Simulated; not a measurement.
# CdS (Hawleyite): further runs on the relaxed cell


Program: an electronic-structure code. Level of theory: DFT PBE, scalar-relativistic, plane waves, PAW. These are calculated values, not measurements.

1 further run of the same task is left out (set aside as unsound or not needed).

### 1 The structure to begin with

It takes space group F-43m (No. 216, cubic). Conventional cell: a = 5.926 Å, b = 5.926 Å, c = 5.926 Å, α = 90.00°, β = 90.00°, γ = 90.00°. Cd (site symmetry -43m) has 4 S at 2.57 Å as nearest neighbours. S (site symmetry -43m) has 4 Cd at 2.57 Å as nearest neighbours.

Coordinates:

```cif
data_structure
_symmetry_space_group_name_H-M 'F-43m'
_symmetry_Int_Tables_number 216
_cell_length_a 5.9264
_cell_length_b 5.9264
_cell_length_c 5.9264
_cell_angle_alpha 90.000
_cell_angle_beta 90.000
_cell_angle_gamma 90.000
_cell_volume 208.15
loop_
_atom_site_label
_atom_site_type_symbol
_atom_site_symmetry_multiplicity
_atom_site_Wyckoff_symbol
_atom_site_fract_x
_atom_site_fract_y
_atom_site_fract_z
_atom_site_occupancy
Cd1 Cd 4 a 0.00000 0.00000 0.00000 1
S1 S 4 d 0.25000 0.25000 0.75000 1
```

It is the result of an earlier relaxation at this level (volume 26.02 Å³/atom; gap on the mesh: 1.04 eV).

### 2 Level of theory: PBE with spin-orbit coupling

input.yaml

```yaml
crystal:
  lattice:
    - [0.0, 2.9632113921, 2.9632113921]
    - [2.9632113921, 0.0, 2.9632113921]
    - [2.9632113921, 2.9632113921, 0.0]
  atoms:
    - { symbol: Cd, position: [0.0, 0.0, 0.0] }
    - { symbol: S, position: [0.25, 0.25, 0.25] }
basis:
  ecutwfc: 420
kpoints:
  mp_grid: { grid: [8, 8, 8] }
  band_path:
    path:
      - [[0.0, 0.0, 0.0], [-0.5, -0.5, 0.0], [-0.375, -0.375, 0.25]]
      - [[-0.375, 0.0, 0.375], [0.0, 0.0, 0.0], [0.0, 0.0, 0.5], [-0.5, -0.25, 0.25], [-0.5, -0.5, 0.0]]
    npoints: 10
hamiltonian:
  xc: pbe
scf:
  occupations: { method: gaussian, width: 0.02 }
output:
  forces: true
  stress: true
  eigenvalues: true
  populations: true
  dos: { projected: true, de: 0.02 }
  bader: false
magnetization:
  noncollinear: true
  spin_orbit: true
```

Command:

```console
> dft run input.yaml --threads 1 --pin off --max-ram 2560MiB --backend cpu --events-out ev --progress --plain --runs-dir out
```

Output:

```text
Warning: RAYON_NUM_THREADS=1 ignored (pool sized by the plan → 1); use --threads N
Engine: dft, x86_64-unknown-linux-gnu
Pseudopotentials: kind: paw_fr
Pseudopotential: Cd, paw_fr, valence charge 20, recommended cutoff 420 eV (normal), Cd.paw#standard-fr
Pseudopotential: S, paw_fr, valence charge 6, recommended cutoff 420 eV (normal), S.paw#standard-fr
Functional definition: PBE
  parameter kappa = 0.804
  parameter beta = 0.06672455060314922
  exchange = pbe_x(kappa = kappa, mu = beta*pi^2/3)
  correlation = pbe_c(beta = beta)
non-collinear run that drives no moment, with spin-orbit: no starting moment large enough to seed its density (crystal.atoms[].spin), no starting occupations that ask for one, no magnetisation constraint and no magnetic field, so the semilocal B_xc is pinned to zero
Crystal: 2 atoms, lattice volume = 52.038 Å³
Basis set: ecut = 420 eV, 965 PW (Γ), exchange–correlation on 60×60×60 points (8 copies of the dense FFT grid, shifted against one another)
Bands: 34, of which v1, the nominal top of the filled ones, is band 26 counted from 1 (25 counted from 0)
Symmetry: 24 space group operations + 24 with time reversal
Magnetic group: BNS 216.75 (UNI 1577), of the structure as read, at distance tolerance 3.7e-5 Å
k-points: 29 of 512 (time reversal used)
Projection manifold: j_resolved (fully-relativistic pseudo-atomic orbitals)
Non-local potential: Cd, projectors of the file, l = 0: 3, l = 1: 4, l = 2: 4, l = 3: 2
Non-local potential: S, projectors of the file, l = 0: 2, l = 1: 4, l = 2: 4
PAW form: soft (Blöchl's): semilocal exchange-correlation on the pseudo side does not see the compensation charge
PAW one-centre angular grid: Cd, 590 points (default); XC on 64 Gauss nodes
PAW one-centre angular grid: S, 110 points (default); XC on 64 Gauss nodes
Initial density: superposition of atomic densities (chi_scale 0.1, normalization cell, long waves kept (reshape's long-wave potential 0.00 eV rms))
Initial wavefunctions: pseudopotential atomic-orbital guess
Functional: x = pbe(κ = 0.804, μ = 0.2195149727645171), c = pbe(β = 0.06672455060314922)
SCF iter   1: F=—  HF=-9160.602369 eV  |F-HF|=—  |Δ(HF+E_count)|=         —  Δρ=2.92e-2  dr2=3.77e-1  dr2_m=0.00e0 (ungated)  ethr=3.10e-3  |M|=0.00e0 ∫|m|=0.00e0 μB  |m|>n=0.0e0 m-floor=0.0e0 τ_xc=0.0e0  β_m=0.30  ⟨swp⟩=9.0  Hψ=5436  notcnv=0
preconditioner: auto → none  [insulator: Δε(μ)=1.236 eV  Ē_g=12.401 eV  σ=0.020 eV  W_gap=1.00  n_scr=14 (ndim 8)  ℏωp=21.8 eV  f_vac=0.091  D(μ)=0.00/eV (n_scr^D=0)  ε∞_Penn≈4.1]
SCF iter   2: F=—  HF=-9160.526798 eV  |F-HF|=—  |Δ(HF+E_count)|=   7.56e-2  Δρ=1.60e-2  dr2=8.79e-2  dr2_m=0.00e0 (ungated)  ethr=1.45e-3  |M|=0.00e0 ∫|m|=0.00e0 μB  |m|>n=0.0e0 m-floor=0.0e0 τ_xc=0.0e0  β_m=0.42  ⟨swp⟩=3.0  Hψ=1808  notcnv=0  defer=108
SCF iter   3: F=—  HF=-9160.520831 eV  |F-HF|=—  |Δ(HF+E_count)|=   5.97e-3  Δρ=5.93e-3  dr2=9.38e-3  dr2_m=0.00e0 (ungated)  ethr=3.38e-4  |M|=0.00e0 ∫|m|=0.00e0 μB  |m|>n=0.0e0 m-floor=0.0e0 τ_xc=0.0e0  β_m=0.58  ⟨swp⟩=3.0  Hψ=1514  notcnv=0  defer=108
SCF iter   4: F=—  HF=-9160.522240 eV  |F-HF|=—  |Δ(HF+E_count)|=   1.41e-3  Δρ=7.49e-4  dr2=3.35e-4  dr2_m=0.00e0 (ungated)  ethr=3.61e-5  |M|=0.00e0 ∫|m|=0.00e0 μB  |m|>n=0.0e0 m-floor=0.0e0 τ_xc=0.0e0  β_m=0.48  ⟨swp⟩=2.1  Hψ=1154  notcnv=0  defer=108
SCF iter   5: F=—  HF=-9160.522151 eV  |F-HF|=—  |Δ(HF+E_count)|=   8.95e-5  Δρ=2.74e-4  dr2=1.71e-5  dr2_m=0.00e0 (ungated)  ethr=1.29e-6  |M|=0.00e0 ∫|m|=0.00e0 μB  |m|>n=0.0e0 m-floor=0.0e0 τ_xc=0.0e0  β_m=0.69  ⟨swp⟩=2.0  Hψ=1363  notcnv=0  defer=108
SCF iter   6: F=—  HF=-9160.522182 eV  |F-HF|=—  |Δ(HF+E_count)|=   3.16e-5  Δρ=4.94e-5  dr2=7.88e-7  dr2_m=0.00e0 (ungated)  ethr=6.58e-8  |M|=0.00e0 ∫|m|=0.00e0 μB  |m|>n=0.0e0 m-floor=0.0e0 τ_xc=0.0e0  β_m=0.84  ⟨swp⟩=2.0  Hψ=1300  notcnv=0  defer=108
SCF iter   7: F=-9160.522183 eV  HF=-9160.522183 eV  |F-HF|=6.26e-9  |Δ(HF+E_count)|=   8.44e-7  Δρ=3.02e-6  dr2=4.57e-9  dr2_m=0.00e0 (ungated)  ethr=3.85e-10  |M|=0.00e0 ∫|m|=0.00e0 μB  |m|>n=0.0e0 m-floor=0.0e0 τ_xc=0.0e0  ⟨swp⟩=9.1  Hψ=4463  notcnv=0
SCF 1 converged in 7 iterations: F = -9160.522183 eV  dr2 = 4.57e-9
NSCF: frozen V_eff on 62 k-points
SCF converged after 7 iterations
Magnetization: |M| = 0.0000 μB,  M = (+0.0000, +0.0000, +0.0000) μB
Absolute magnetization: 0.0000 μB (∫|m|)
  site 0: m = (+0.0000, +0.0000, +0.0000) μB, |m| = 0.0000 μB  (R = 1.06 Å)
  site 1: m = (+0.0000, +0.0000, +0.0000) μB, |m| = 0.0000 μB  (R = 1.06 Å)
Free energy (F): -9160.522183 eV
Harris-Foulkes:  -9160.522183 eV  (|F-HF|=6.26e-9)
Internal energy: -9160.522183 eV  (E = F + TS)
E sigma→0 (E₀):  -9160.522183 eV
Fermi energy:    6.784847 eV
--- Per-component energies (eV) ---
  E_band       = -521.425189
  E_kinetic    = 610.937431
  E_local      = -4081.514142  (includes V_loc(G=0)·N_el)
  E_nonlocal   = 60.338418
  E_hartree    = 1870.976583
  E_xc         = -273.457530
  E_vxc        = -308.513598  (∫ρ·V_xc dr)
  E_paw        = -4685.462371  (= ΣΔE_a)
  E_vpaw       = -544.625271  (= ΣTr[D̂ρ^β])
  E_aug_tail   = 0.000015  (compensation charges beyond the density's cutoff)
  E_ewald      = -2662.340588
  E_smearing   = -0.000000  (= −TS)
  E_closure    = -0.000000  (closes the sum)
  Σ components = -9160.522183   (vs F -9160.522183, Δ=0.00e0)
--- Forces (eV/Å), atoms counted from 1 ---
  atom   1  Cd     0.00000000    -0.00000000    -0.00000000
  atom   2  S     -0.00000000     0.00000000    -0.00000000
  max |Σ_I F_I| component: 1.16e-16 eV/Å
--- Stress (GPa, compression-positive) ---
       -0.046700      -0.000000       0.000000
       -0.000000      -0.046700       0.000000
       -0.000000       0.000000      -0.046700
  P = ⅓ Tr σ = -0.0467 GPa (-0.467 kbar)
--- Band table (eV; the first three rows and the last of 29) ---
  k-point 0: bands = ["-94.9355", "-94.9355", "-60.0539", "-60.0539", "-54.2368", "-54.2368", "-54.2368", "-54.2368", "-5.8311", "-5.8311", "-1.5788", "-1.5788", "-1.5788", "-1.5788", "-1.0625", "-1.0625", "-0.7391", "-0.7391", "-0.7391", "-0.7391", "6.2239", "6.2239", "6.2720", "6.2720", "6.2720", "6.2720", "7.2974", "7.2974", "12.5034", "12.5034", "12.9147", "12.9147", "12.9147", "12.9147"]
  k-point 1: bands = ["-94.9355", "-94.9355", "-60.0539", "-60.0539", "-54.2369", "-54.2369", "-54.2368", "-54.2368", "-5.7752", "-5.7752", "-1.5847", "-1.5557", "-1.5381", "-1.5381", "-1.0321", "-1.0321", "-0.7470", "-0.7406", "-0.7406", "-0.7084", "5.2640", "5.2640", "6.1277", "6.1277", "6.1517", "6.1727", "8.1293", "8.1293", "12.4394", "12.4394", "12.8956", "12.8956", "13.0984", "13.0995"]
  k-point 2: bands = ["-94.9355", "-94.9355", "-60.0540", "-60.0540", "-54.2370", "-54.2370", "-54.2369", "-54.2369", "-5.6397", "-5.6397", "-1.5731", "-1.5319", "-1.4167", "-1.4167", "-0.9587", "-0.9587", "-0.7226", "-0.7107", "-0.7107", "-0.6673", "3.8791", "3.8791", "5.8743", "5.8743", "5.8993", "5.9283", "8.9283", "8.9283", "12.4538", "12.4538", "13.1497", "13.1497", "13.3751", "13.3784"]
  k-point 28: bands = ["-94.9355", "-94.9355", "-60.0541", "-60.0541", "-54.2373", "-54.2372", "-54.2372", "-54.2371", "-5.3338", "-5.3303", "-1.4207", "-1.4104", "-1.3718", "-1.0600", "-0.8423", "-0.7792", "-0.6783", "-0.6468", "-0.2803", "-0.1423", "2.5677", "2.5952", "4.1508", "4.2257", "4.2308", "4.2485", "11.4553", "11.4909", "11.6743", "11.7059", "13.2656", "13.4774", "14.2697", "14.3169"]
--- Löwdin populations: 2 sites ---
  site symbol       q [e]
     0     Cd     18.7403
     1      S      7.0692
  spilling = 0.007324 (of n_electrons = 26.000000)
```

Wall time 19 s (1 thread of Intel Xeon Platinum 8259CL at 2.50GHz (Skylake/Cascade Lake), shared host); peak memory 0.49 GiB.

By site:

```
atom  Löwdin electrons
 Cd1             18.74
  S2              7.07
```

The Löwdin counts miss 0.19 of the 26 electrons, which the atomic orbitals do not span, so they are no charges.

From bands.tsv, the levels nearest the gap at the path's corners, in eV from the valence-band top:

```
point  band 23  band 24  band 25  band 26  band 27  band 28  band 29  band 30
    Γ     0.00     0.00     0.00     0.00     1.03     1.03     6.23     6.23
    X    -1.74    -1.74    -1.73    -1.73     3.61     3.61     4.27     4.27
    U    -2.37    -2.32    -1.42    -1.41     4.21     4.22     5.31     5.32
    K    -2.37    -2.32    -1.42    -1.41     4.21     4.22     5.31     5.32
    Γ     0.00     0.00     0.00     0.00     1.03     1.03     6.23     6.23
    L    -0.72    -0.72    -0.68    -0.68     2.92     2.92     6.87     6.87
    W    -2.12    -2.05    -2.04    -2.02     5.18     5.22     5.40     5.43
    X    -1.74    -1.74    -1.73    -1.73     3.61     3.61     4.27     4.27
```

Highest filled and lowest empty level along the path:

```
distance (1/Å)  highest filled (eV)  lowest empty (eV)
          0.00                 0.00               1.03
          0.42                -0.67               2.99
          0.85                -1.58               3.74
          1.14                -1.72               3.66
          1.29                -1.61               3.96
          1.44                -1.41               4.21
          1.77                -0.78               4.20
          2.22                -0.14               2.41
          2.65                -0.01               1.25
          3.02                -0.34               2.66
          3.39                -0.66               2.92
          3.70                -0.84               3.52
          4.00                -1.47               4.80
          4.28                -2.02               5.16
          4.49                -1.88               4.27
          4.70                -1.74               3.64
```

Counts of states by energy window (eV from the valence-band top), total and by projection:

```csv
from,to,total,Cd 5s,Cd 4d,S 3p
-7,-6,3.48,0.02,3.32,0.05
-6,-5,0.00,0.00,0.00,0.00
-5,-4,0.02,0.00,0.00,0.01
-4,-3,1.53,0.43,0.05,0.98
-3,-2,0.77,0.07,0.04,0.59
-2,-1,2.35,0.04,0.12,2.08
-1,0,1.34,0.01,0.08,1.21
0,1,0.00,0.00,0.00,0.00
1,2,0.02,0.01,0.00,0.00
2,3,0.17,0.09,0.00,0.04
3,4,0.85,0.41,0.00,0.19
4,5,1.26,0.45,0.00,0.26
5,6,1.27,0.12,0.00,0.11
6,7,1.10,0.02,0.00,0.04
```

A further 17 or so states lie below the table's range.

### 3 Seeking the band edges over the whole zone (PBE with spin-orbit coupling)

input.yaml

```yaml
crystal:
  lattice:
    - [0.0, 2.9632113921, 2.9632113921]
    - [2.9632113921, 0.0, 2.9632113921]
    - [2.9632113921, 2.9632113921, 0.0]
  atoms:
    - { symbol: Cd, position: [0.0, 0.0, 0.0] }
    - { symbol: S, position: [0.25, 0.25, 0.25] }
basis:
  ecutwfc: 420
kpoints:
  mp_grid: { grid: [8, 8, 8] }
  band_path: { path: [VBM, CBM], npoints: 2 }
hamiltonian:
  xc: pbe
scf:
  occupations: { method: gaussian, width: 0.02 }
output:
  forces: false
  stress: false
  eigenvalues: true
magnetization:
  noncollinear: true
  spin_orbit: true
checkpoint:
  read: start.run
  write: ck
  compress: false
  write_wavefunctions: false
  write_every: 100000
```

Command:

```console
> dft run input.yaml --threads 1 --pin off --max-ram 2560MiB --backend cpu --events-out ev --progress --plain --runs-dir out
```

Output:

```text
[... 43 lines left out ...]
SCF converged after 3 iterations
Magnetization: |M| = 0.0000 μB,  M = (+0.0000, +0.0000, +0.0000) μB
Absolute magnetization: 0.0000 μB (∫|m|)
  site 0: m = (+0.0000, +0.0000, +0.0000) μB, |m| = 0.0000 μB  (R = 1.06 Å)
  site 1: m = (+0.0000, +0.0000, +0.0000) μB, |m| = 0.0000 μB  (R = 1.06 Å)
Free energy (F): -9160.522189 eV
Harris-Foulkes:  -9160.522189 eV  (|F-HF|=1.38e-9)
Internal energy: -9160.522189 eV  (E = F + TS)
E sigma→0 (E₀):  -9160.522189 eV
Fermi energy:    6.784893 eV
--- Per-component energies (eV) ---
  E_band       = -521.424400
  E_kinetic    = 610.937295
  E_local      = -4081.514051  (includes V_loc(G=0)·N_el)
  E_nonlocal   = 60.338322
  E_hartree    = 1870.976640
  E_xc         = -273.457480
  E_vxc        = -308.513630  (∫ρ·V_xc dr)
  E_paw        = -4685.462343  (= ΣΔE_a)
  E_vpaw       = -544.625423  (= ΣTr[D̂ρ^β])
  E_aug_tail   = 0.000015  (compensation charges beyond the density's cutoff)
  E_ewald      = -2662.340588
  E_smearing   = -0.000000  (= −TS)
  E_closure    = 0.000000  (closes the sum)
  Σ components = -9160.522189   (vs F -9160.522189, Δ=0.00e0)
--- Band table (eV; the first three rows and the last of 29) ---
  k-point 0: bands = ["-94.9355", "-94.9355", "-60.0538", "-60.0538", "-54.2368", "-54.2368", "-54.2368", "-54.2368", "-5.8311", "-5.8311", "-1.5788", "-1.5788", "-1.5788", "-1.5788", "-1.0624", "-1.0624", "-0.7391", "-0.7391", "-0.7391", "-0.7391", "6.2239", "6.2239", "6.2720", "6.2720", "6.2720", "6.2720", "7.2975", "7.2975", "12.5034", "12.5034", "12.9147", "12.9147", "12.9147", "12.9147"]
  k-point 1: bands = ["-94.9355", "-94.9355", "-60.0539", "-60.0539", "-54.2369", "-54.2369", "-54.2368", "-54.2368", "-5.7752", "-5.7752", "-1.5847", "-1.5557", "-1.5381", "-1.5381", "-1.0321", "-1.0321", "-0.7470", "-0.7405", "-0.7405", "-0.7083", "5.2641", "5.2641", "6.1277", "6.1277", "6.1517", "6.1728", "8.1294", "8.1294", "12.4394", "12.4394", "12.8956", "12.8956", "13.0984", "13.0996"]
  k-point 2: bands = ["-94.9355", "-94.9355", "-60.0539", "-60.0539", "-54.2370", "-54.2370", "-54.2368", "-54.2368", "-5.6397", "-5.6397", "-1.5731", "-1.5319", "-1.4166", "-1.4166", "-0.9587", "-0.9587", "-0.7226", "-0.7107", "-0.7107", "-0.6672", "3.8791", "3.8791", "5.8743", "5.8743", "5.8993", "5.9284", "8.9283", "8.9283", "12.4539", "12.4539", "13.1497", "13.1497", "13.3751", "13.3784"]
  k-point 28: bands = ["-94.9355", "-94.9355", "-60.0541", "-60.0541", "-54.2373", "-54.2372", "-54.2371", "-54.2371", "-5.3337", "-5.3303", "-1.4207", "-1.4104", "-1.3718", "-1.0600", "-0.8422", "-0.7792", "-0.6782", "-0.6467", "-0.2803", "-0.1423", "2.5678", "2.5952", "4.1509", "4.2257", "4.2308", "4.2485", "11.4554", "11.4910", "11.6744", "11.7060", "13.2657", "13.4774", "14.2698", "14.3170"]
```

Run time: 14 s. Hardware: 1 thread of Intel Xeon Platinum 8259CL at 2.50GHz (Skylake/Cascade Lake), shared host; peak memory 0.46 GiB.

start.run is the saved state of the run that this one goes on from.

(Part 1 of 2 ends here.)
